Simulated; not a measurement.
# I2 on TaN (100)

Aim: for TaN, adsorb I2 from several starts and take the binding apart.

Computed with an electronic-structure code (DFT PBE+D3(BJ), scalar-relativistic, plane waves, PAW, unless a step's input says otherwise).

3 further runs of the same task are left out: 3 set aside as unsound or not needed.

**1. The system as given**

The structure is orthorhombic, space group Pmm2 (No. 25). The conventional cell has a = 2.881 Å, b = 2.929 Å, c = 21.918 Å, α = 90.00°, β = 90.00°, γ = 90.00°. N (site symmetry mm2) is surrounded by 4 Ta at 2.22 Å. Around Ta (site symmetry mm2) lie 6 N at 2.22 Å. N (site symmetry mm2) is surrounded by 6 Ta at 2.22 to 2.23 Å. Around Ta (site symmetry mm2) lie 6 N at 2.22 to 2.23 Å. Ta (site symmetry mm2) is surrounded by 4 N at 2.23 Å.

Coordinates:

```
N Ta
1.0
     5.76159    0.00000    0.00000
     0.00000    5.85703    0.00000
     0.00000    0.00000   21.91772
N Ta
12 12
Direct
  0.00000 0.75000 0.36500
  0.00000 0.25000 0.36500
  0.50000 0.75000 0.36500
  0.50000 0.25000 0.36500
  0.00000 0.50000 0.48071
  0.00000 0.00000 0.48071
  0.50000 0.50000 0.48071
  0.50000 0.00000 0.48071
  0.00000 0.25000 0.59777
  0.00000 0.75000 0.59777
  0.50000 0.25000 0.59777
  0.50000 0.75000 0.59777
  0.25000 0.00000 0.40357
  0.25000 0.50000 0.40357
  0.75000 0.00000 0.40357
  0.75000 0.50000 0.40357
  0.25000 0.75000 0.52071
  0.25000 0.25000 0.52071
  0.75000 0.75000 0.52071
  0.75000 0.25000 0.52071
  0.25000 0.50000 0.63722
  0.25000 0.00000 0.63722
  0.75000 0.50000 0.63722
  0.75000 0.00000 0.63722
```

Planes are indexed in the bulk's conventional cell (P-6m2 (No. 187)), a = 2.929 Å, b = 2.929 Å, c = 2.881 Å, α = 90.00°, β = 90.00°, γ = 120.00°.

It is a (100) slab, 5.9 Å thick as cut, with 16 Å of vacuum, in a 2×2 surface cell; its outer planes are Ta (top) and N (bottom). An earlier relaxation, lower half held, gave -123817.4559 eV, work function 5.41 eV (top face), 6.29 eV (bottom face), dipole along +c 0.164 e·Å per cell.

**2. I2, flat, over a top (Ta) site**

File input.yaml:

```yaml
crystal:
  lattice:
    - [5.7615861975, 0.0, 0.0]
    - [0.0, 5.8570264691, 0.0]
    - [0.0, 0.0, 23.917722665]
  atoms:
    - { symbol: "N", position: [0.0, 0.75, 0.3344800052] }
    - { symbol: "N", position: [0.0, 0.25, 0.3344800052] }
    - { symbol: "N", position: [0.5, 0.75, 0.3344800052] }
    - { symbol: "N", position: [0.5, 0.25, 0.3344800052] }
    - { symbol: Ta, position: [0.25, 0.0, 0.3698257178] }
    - { symbol: Ta, position: [0.25, 0.5, 0.3698257178] }
    - { symbol: Ta, position: [0.75, 0.0, 0.3698257178] }
    - { symbol: Ta, position: [0.75, 0.5, 0.3698257178] }
    - { symbol: "N", position: [0.0, 0.5, 0.4405171431] }
    - { symbol: "N", position: [0.0, 0.0, 0.4405171431] }
    - { symbol: "N", position: [0.5, 0.5, 0.4405171431] }
    - { symbol: "N", position: [0.5, 0.0, 0.4405171431] }
    - { symbol: Ta, position: [0.25, 0.75, 0.477164531] }
    - { symbol: Ta, position: [0.25, 0.25, 0.477164531] }
    - { symbol: Ta, position: [0.75, 0.75, 0.477164531] }
    - { symbol: Ta, position: [0.75, 0.25, 0.477164531] }
    - { symbol: "N", position: [0.0, 0.25, 0.5477851836] }
    - { symbol: "N", position: [0.0, 0.75, 0.5477851836] }
    - { symbol: "N", position: [0.5, 0.25, 0.5477851836] }
    - { symbol: "N", position: [0.5, 0.75, 0.5477851836] }
    - { symbol: Ta, position: [0.25, 0.5, 0.5839315579] }
    - { symbol: Ta, position: [0.25, 0.0, 0.5839315579] }
    - { symbol: Ta, position: [0.75, 0.5, 0.5839315579] }
    - { symbol: Ta, position: [0.75, 0.0, 0.5839315579] }
    - { symbol: I, position: [0.25, 0.5, 0.7595335606] }
    - { symbol: I, position: [0.7280013105, 0.4599683859, 0.7595335606] }
basis:
  ecutwfc: 420
kpoints:
  mp_grid: { grid: [3, 3, 1] }
hamiltonian:
  xc: pbe
  dispersion: d3bj
scf:
  occupations: { method: gaussian, width: 0.1 }
output:
  forces: true
  eigenvalues: true
  write_density: true
  write_potential: true
  elf: true
  volumetric_format: npy
relax:
  adjacent_minimum: "off"
  f_tol: 0.04
  max_steps: 100
  constraints: [{ sites: [0, 1, 2, 3, 4, 5, 6, 7, 8, 9, 10, 11] }]
efield:
  axis: 3
  dipole_correction: true
  ramp_width: 0.04
```

Run with:

```sh
$ dft run input.yaml --threads 4 --pin off --max-ram 10240MiB --backend cpu --events-out ev --progress --plain --runs-dir out
```

Log:

```text
Warning: RAYON_NUM_THREADS=4 ignored (pool sized by the plan → 4); use --threads N
Engine: dft, x86_64-unknown-linux-gnu
Pseudopotentials: kind: paw
Pseudopotential: N, paw, valence charge 5, recommended cutoff 420 eV (normal), N.paw
Pseudopotential: Ta, paw, valence charge 13, recommended cutoff 420 eV (normal), Ta.paw
Pseudopotential: I, paw, valence charge 17, recommended cutoff 420 eV (normal), I.paw
Functional definition: PBE
  parameter kappa = 0.804
  parameter beta = 0.06672455060314922
  exchange = pbe_x(kappa = kappa, mu = beta*pi^2/3)
  correlation = pbe_c(beta = beta)
Crystal: 26 atoms, lattice volume = 807.122 Å³
Basis set: ecut = 420 eV, 15815 PW (Γ), exchange–correlation on 80×80×320 points (8 copies of the dense FFT grid, shifted against one another)
Bands: 151, of which v1, the nominal top of the filled ones, is band 125 counted from 1 (124 counted from 0)
Symmetry: 1 space group operations
Space group: P1 (ITA 1), of the structure as read, at distance tolerance 9.3e-5 Å
k-points: 5 of 9 (time reversal used)
Non-local potential: N, projectors of the file, l = 0: 2, l = 1: 2, l = 2: 1
Non-local potential: Ta, projectors of the file, l = 0: 3, l = 1: 2, l = 2: 2, l = 3: 1
Non-local potential: I, projectors of the file, l = 0: 2, l = 1: 2, l = 2: 2, l = 3: 2
PAW form: soft (Blöchl's): semilocal exchange-correlation on the pseudo side does not see the compensation charge
PAW one-centre angular grid: N, 110 points (default); XC on 64 Gauss nodes
PAW one-centre angular grid: Ta, 590 points (default); XC on 64 Gauss nodes
PAW one-centre angular grid: I, 590 points (default); XC on 64 Gauss nodes
Initial density: superposition of atomic densities (neutral atoms: chi_scale 0, normalization atom), corrected by the library's trained network
Initial wavefunctions: pseudopotential atomic-orbital guess
Functional: x = pbe(κ = 0.804, μ = 0.2195149727645171), c = pbe(β = 0.06672455060314922)
SCF iter   1: F=—  HF=-138845.648848 eV  |F-HF|=—  |Δ(HF+E_count)|=         —  Δρ=1.45e-2  dr2=5.24e1  ethr=1.77e-3  p=-0.249 e·Å  D=-5.58e-2 V/Å  ΔV_dip=1.33 eV  dr2_dipole=3.40e1  V_vac-E_F(+/−)=6.23/4.90 eV  ⟨swp⟩=9.0  Hψ=3886  notcnv=0  defer=1
efield: sawtooth ramp at fractional position 0.0270 (placed from the atoms, in the widest stretch of the axis that holds none; the zero of the levels goes with the place), width 0.0400; the density the first Hamiltonian is built on has a dipole p = -0.249 e·Å; the dipole correction subtracts the counter field D = -5.58e-2 V/Å, which shifts the + side's vacuum level by +1.33 eV against the − side's; the planar-averaged density in the ramp window peaks in size at 1.0e-4 e/Å³
preconditioner: auto → LDOS  [metal: Δε(μ)=0.026 eV  Ē_g=8.591 eV  σ=0.100 eV  W_gap=0.15  n_scr=148 (ndim 8)  ℏωp=15.1 eV  f_vac=0.508  D(μ)=15.04/eV (n_scr^D=84)  β→1.0]
SCF iter   2: F=—  HF=-138844.103360 eV  |F-HF|=—  |Δ(HF+E_count)|=    1.55e0  Δρ=1.21e-2  dr2=3.15e0  ethr=1.77e-3  p=-0.030 e·Å  D=-6.66e-3 V/Å  ΔV_dip=0.16 eV  dr2_dipole=1.28e0  V_vac-E_F(+/−)=5.98/5.82 eV  ⟨swp⟩=3.0  Hψ=1207  notcnv=0  defer=94
SCF iter   3: F=—  HF=-138843.803098 eV  |F-HF|=—  |Δ(HF+E_count)|=   3.00e-1  Δρ=7.86e-3  dr2=1.41e0  ethr=1.26e-3  p=0.153 e·Å  D=3.42e-2 V/Å  ΔV_dip=-0.82 eV  dr2_dipole=5.31e-1  V_vac-E_F(+/−)=5.41/6.22 eV  ⟨swp⟩=2.6  Hψ=1207  notcnv=0  defer=95
SCF iter   4: F=—  HF=-138843.735354 eV  |F-HF|=—  |Δ(HF+E_count)|=   6.77e-2  Δρ=3.29e-3  dr2=2.97e-1  ethr=5.62e-4  p=0.120 e·Å  D=2.69e-2 V/Å  ΔV_dip=-0.64 eV  dr2_dipole=4.93e-3  V_vac-E_F(+/−)=5.62/6.27 eV  ⟨swp⟩=2.0  Hψ=981  notcnv=0  defer=96
SCF iter   5: F=—  HF=-138843.687940 eV  |F-HF|=—  |Δ(HF+E_count)|=   4.74e-2  Δρ=1.08e-3  dr2=4.08e-2  ethr=1.19e-4  p=0.189 e·Å  D=4.25e-2 V/Å  ΔV_dip=-1.02 eV  dr2_dipole=6.73e-4  V_vac-E_F(+/−)=5.27/6.28 eV  ⟨swp⟩=2.4  Hψ=1061  notcnv=0  defer=95
[... 28 lines left out ...]
Work function:   Φ+ = 2.9012 eV   Φ− = 6.4122 eV
Levels:          The Fermi level and band energies are counted from a zero that moves with the ramp; work functions are not
--- Per-component energies (eV) ---
  E_band       = -4791.470072
  E_kinetic    = 6336.184907
  E_local      = -267458.710593  (includes V_loc(G=0)·N_el)
  E_nonlocal   = 535.562016
  E_hartree    = 130898.620054
  E_xc         = -3602.136781
  E_vxc        = -3627.481605  (∫ρ·V_xc dr)
  E_paw        = -111919.024738  (= ΣΔE_a)
  E_vpaw       = -2419.956338  (= ΣTr[D̂ρ^β])
  E_aug_tail   = 0.002484  (compensation charges beyond the density's cutoff)
  E_efield     = 0.048059  (sawtooth field / dipole correction)
  E_vefield    = 45.679973  (∫n·V_field dr)
  E_ewald      = 106368.838454
  E_disp       = -8.926490  (pairwise vdW)
  E_smearing   = -0.030068  (= −TS)
  E_closure    = -0.000000  (closes the sum)
  Σ components = -138849.572696   (vs F -138849.572696, Δ=0.00e0)
--- Forces (eV/Å), atoms counted from 1 ---
  atom   1  N     -0.00004327    -0.00000354     2.93298159
  atom   2  N     -0.00001605    -0.00001178     2.91319107
  atom   3  N     -0.00001364     0.00001550     2.91312832
  atom   4  N     -0.00000506    -0.00001050     2.93306760
  atom   5  Ta    -0.00015267     0.00013912    -3.30083897
  atom   6  Ta    -0.00025318    -0.00002809    -3.30112455
  atom   7  Ta    -0.00003064     0.00008276    -3.30043116
  atom   8  Ta    -0.00007968     0.00009935    -3.30063343
  atom   9  N     -0.00150929     0.00396542     0.37759868
  atom  10  N     -0.00150904    -0.00306273     0.37771727
  atom  11  N     -0.00097162    -0.00358576     0.37740485
  atom  12  N     -0.00106346     0.00400040     0.37738085
  atom  13  Ta     0.00144826     0.00163753     0.00201768
  atom  14  Ta    -0.00522710    -0.00088606     0.00168869
  atom  15  Ta    -0.00091108     0.00074229     0.00109559
  atom  16  Ta     0.00456009     0.00036409     0.00108539
  atom  17  N      0.00027004    -0.00131208     0.00000696
  atom  18  N      0.00031762    -0.00211759     0.00167652
  atom  19  N     -0.00087931     0.00215564     0.00099644
  atom  20  N     -0.00040523    -0.00023180     0.00052591
  atom  21  Ta     0.00201080    -0.00038051    -0.00077509
  atom  22  Ta    -0.00136447     0.00142874    -0.00123007
  atom  23  Ta     0.00388398     0.00041595    -0.00230531
  atom  24  Ta     0.00012631    -0.00292664    -0.00298468
  atom  25  I      0.00159021    -0.00037345     0.00143174
  atom  26  I      0.00023385    -0.00010938    -0.00257103
  max |Σ_I F_I| component: 1.01e-4 eV/Å
--- Band table (eV; the first three rows and the last of 5) ---
[... 4 lines left out ...]
--- Relaxed structure (26 steps of the walk, 26 accepted, 0 SCFs on fresh bases) ---
  F+E_penalty+E_count = -138849.57269576 eV   max|allowed force component| = 5.227e-3 eV/Å
  atoms:
    - { symbol: N, position: [0.0, 0.75, 0.3344800052] }
    - { symbol: N, position: [0.0, 0.25, 0.3344800052] }
    - { symbol: N, position: [0.5, 0.75, 0.3344800052] }
    - { symbol: N, position: [0.5, 0.25, 0.3344800052] }
    - { symbol: Ta, position: [0.25, 0.0, 0.3698257178] }
    - { symbol: Ta, position: [0.25, 0.5, 0.3698257178] }
    - { symbol: Ta, position: [0.7499999999999999, 0.0, 0.3698257178] }
    - { symbol: Ta, position: [0.7499999999999999, 0.5, 0.3698257178] }
    - { symbol: N, position: [0.0, 0.5, 0.4405171431] }
    - { symbol: N, position: [0.0, 0.0, 0.4405171431] }
    - { symbol: N, position: [0.5, 0.5, 0.4405171431] }
    - { symbol: N, position: [0.5, 0.0, 0.4405171431] }
    - { symbol: Ta, position: [0.2514381052695154, 0.7499994711959598, 0.47707846674886617] }
    - { symbol: Ta, position: [0.24852767622585342, 0.25000991977330117, 0.47708081551878445] }
    - { symbol: Ta, position: [0.7485107093244444, 0.7500081584571106, 0.4770818873852813] }
    - { symbol: Ta, position: [0.7514336454279062, 0.25000710245114005, 0.4770827614516725] }
    - { symbol: N, position: [-5.562014899758358e-5, 0.2500481837659036, 0.5477555998011986] }
    - { symbol: N, position: [-7.032508149595571e-5, 0.7500580532009936, 0.5475681682456408] }
    - { symbol: N, position: [0.4999521184897446, 0.2499989040728692, 0.5475761982339766] }
    - { symbol: N, position: [0.49995044514113013, 0.7500299104117906, 0.5477473085502966] }
    - { symbol: Ta, position: [0.24991042150341014, 0.5000317245347606, 0.5836194304445831] }
    - { symbol: Ta, position: [0.2499614303146326, 1.2416196574422002e-5, 0.5836218637986752] }
    - { symbol: Ta, position: [0.749883505843603, 0.5000356926442813, 0.5836295727433528] }
    - { symbol: Ta, position: [0.7499293497925336, 6.945640580637573e-5, 0.5836330752475329] }
    - { symbol: I, position: [-0.00020236121236288606, 0.7500628474769729, 0.6743249627092871] }
    - { symbol: I, position: [0.4998848186673237, 0.2500593799195223, 0.6743689538430137] }
```

Wall time 13 min (4 threads of Intel Xeon Platinum 8488C (Sapphire Rapids), shared host); peak memory 2.6 GiB.

Step by step:

| step | energy from step 1 (eV/cell) | largest force component (eV/Å) |
| --- | --- | --- |
| 1 | 0.0000 | 0.6095 |
| 2 | -0.2547 | 0.4206 |
| 3 | -0.2952 | 0.3763 |
| 4 | -0.3829 | 0.2223 |
| 5 | -0.4742 | 0.4068 |
| 6 | -0.6294 | 0.7761 |
| 7 | -0.8846 | 1.2124 |
| 8 | -1.2203 | 1.4771 |
| 9 | -1.5858 | 1.3165 |
| 10 | -1.9115 | 0.8648 |
| 11 | -2.3699 | 1.4501 |
| 12 | -2.9113 | 1.6495 |
| 13 | -3.4376 | 1.3649 |
| 14 | -3.8767 | 0.9533 |
| 15 | -4.1968 | 0.4839 |
| 16 | -4.3688 | 0.3042 |
| 17 | -4.5090 | 0.3627 |
| 18 | -4.6961 | 0.5567 |
| 19 | -4.9261 | 0.6919 |
| 20 | -5.2062 | 0.7306 |
| 21 | -5.4842 | 0.6078 |
| 22 | -5.7207 | 0.4348 |
| 23 | -5.8458 | 0.2416 |
| 24 | -5.8851 | 0.1016 |
| 25 | -5.8861 | 0.0052 |
| 26 | -5.8861 | 0.0052 |

Step 1 is the start.

The cell repeats along c, and a dipole correction in the vacuum removes the field between the copies.

Atoms 1, 2, 3, 4, 5, 6, 7, 8, 9, 10, 11, 12, counted from 1, stay fixed.

This gives work function 2.90 eV (top face), 6.41 eV (bottom face); dipole along +c 0.655 e·Å per cell.

Plane-averaged electrostatic potential energy of an electron across the slab, counted from the Fermi level:

z (Å), V (eV) and a bar:
```
     2.09       6.41 ##############################
     2.39       6.41 ##############################
     2.99       6.41 ##############################
     3.29       6.41 ##############################
     3.59       6.41 ##############################
     4.19       6.41 ##############################
     4.48       6.41 ##############################
     5.08       6.41 ##############################
     5.38       6.41 ##############################
     5.68       6.40 ##############################
     6.28       6.30 ##############################
     6.58       6.12 ##############################
     6.88       5.65 #############################
     7.47       0.34 #######################
     7.77      -6.81 ###############
     8.37     -16.31 ###
     8.67     -18.02 #
     8.97     -17.71 ##
     9.57      -6.42 ###############
     9.87      -2.82 ###################
    10.17      -5.73 ################
    10.76     -15.67 ####
    11.06     -17.83 ##
    11.36     -19.27 
    11.96     -10.62 ##########
    12.26      -4.86 #################
    12.86      -8.73 ############
    13.15     -14.26 ######
    13.45     -17.36 ##
    14.05     -19.25 
    14.35     -14.81 #####
    14.65      -8.52 #############
    15.25      -2.75 ###################
    15.55      -3.23 ###################
    15.85      -2.84 ###################
    16.44      -2.69 ###################
    16.74      -2.32 ####################
    17.34       1.59 ########################
    17.64       2.35 #########################
    17.94       2.67 ##########################
    18.54       2.86 ##########################
    18.84       2.88 ##########################
    19.13       2.89 ##########################
    19.73       2.90 ##########################
    20.03       2.90 ##########################
    20.63       2.90 ##########################
    20.93       2.90 ##########################
    21.23       2.90 ##########################
    21.82       2.90 ##########################
    22.12       2.90 ##########################
```

Density in a lattice plane of the grid's cell (edges 5.76 and 23.92 Å, at 0.250 of the third edge), which holds N and Ta and I.

Ten even steps from ' ' (0.00 e/Å³) to '@' (3.86 e/Å³):
```
            
            
            
            
            
    ..%%..  
    ..@@..  
            
@@....@@....
..++++  ++++
  ----  ----
            
##....##....
..    ..    
            
            
            
            
            
            
```
Columns run along the first of these edges and rows up along the second, over one cell in 6 and 20 even steps from the bottom left corner. Atoms in the plane (fractional): N at (0.00, 0.33), N at (0.50, 0.33), Ta at (0.25, 0.48), Ta at (0.75, 0.48), N at (1.00, 0.55), N at (0.50, 0.55), I at (0.50, 0.67).

ELF in the same plane.

Ten even steps from ' ' (0.00) to '@' (0.86):
```
            
            
            
            
    ==##==  
  ..%%**%%..
..::##==##::
--==--..--==
  ****..****
++##**==**##
::++++::++++
  ++++  ++++
++**********
@@====@@====
..    ..    
            
            
            
            
            
```
Columns run along the first of these edges and rows up along the second, over one cell in 6 and 20 even steps from the bottom left corner. Atoms in the plane (fractional): N at (0.00, 0.33), N at (0.50, 0.33), Ta at (0.25, 0.48), Ta at (0.75, 0.48), N at (1.00, 0.55), N at (0.50, 0.55), I at (0.50, 0.67).

Both are smooth fields of the valence electrons: close to the nuclei they are not physical.

Maxima of ELF outside the ion cores: 0.87 beside N, off the lines to its neighbours, 0.7 Å from N; 0.83 in the shell around N, 0.6 Å from N; 0.81 beside I, off the lines to its neighbours, 1.4 Å from I.

(Continued in part 2 of 4.)
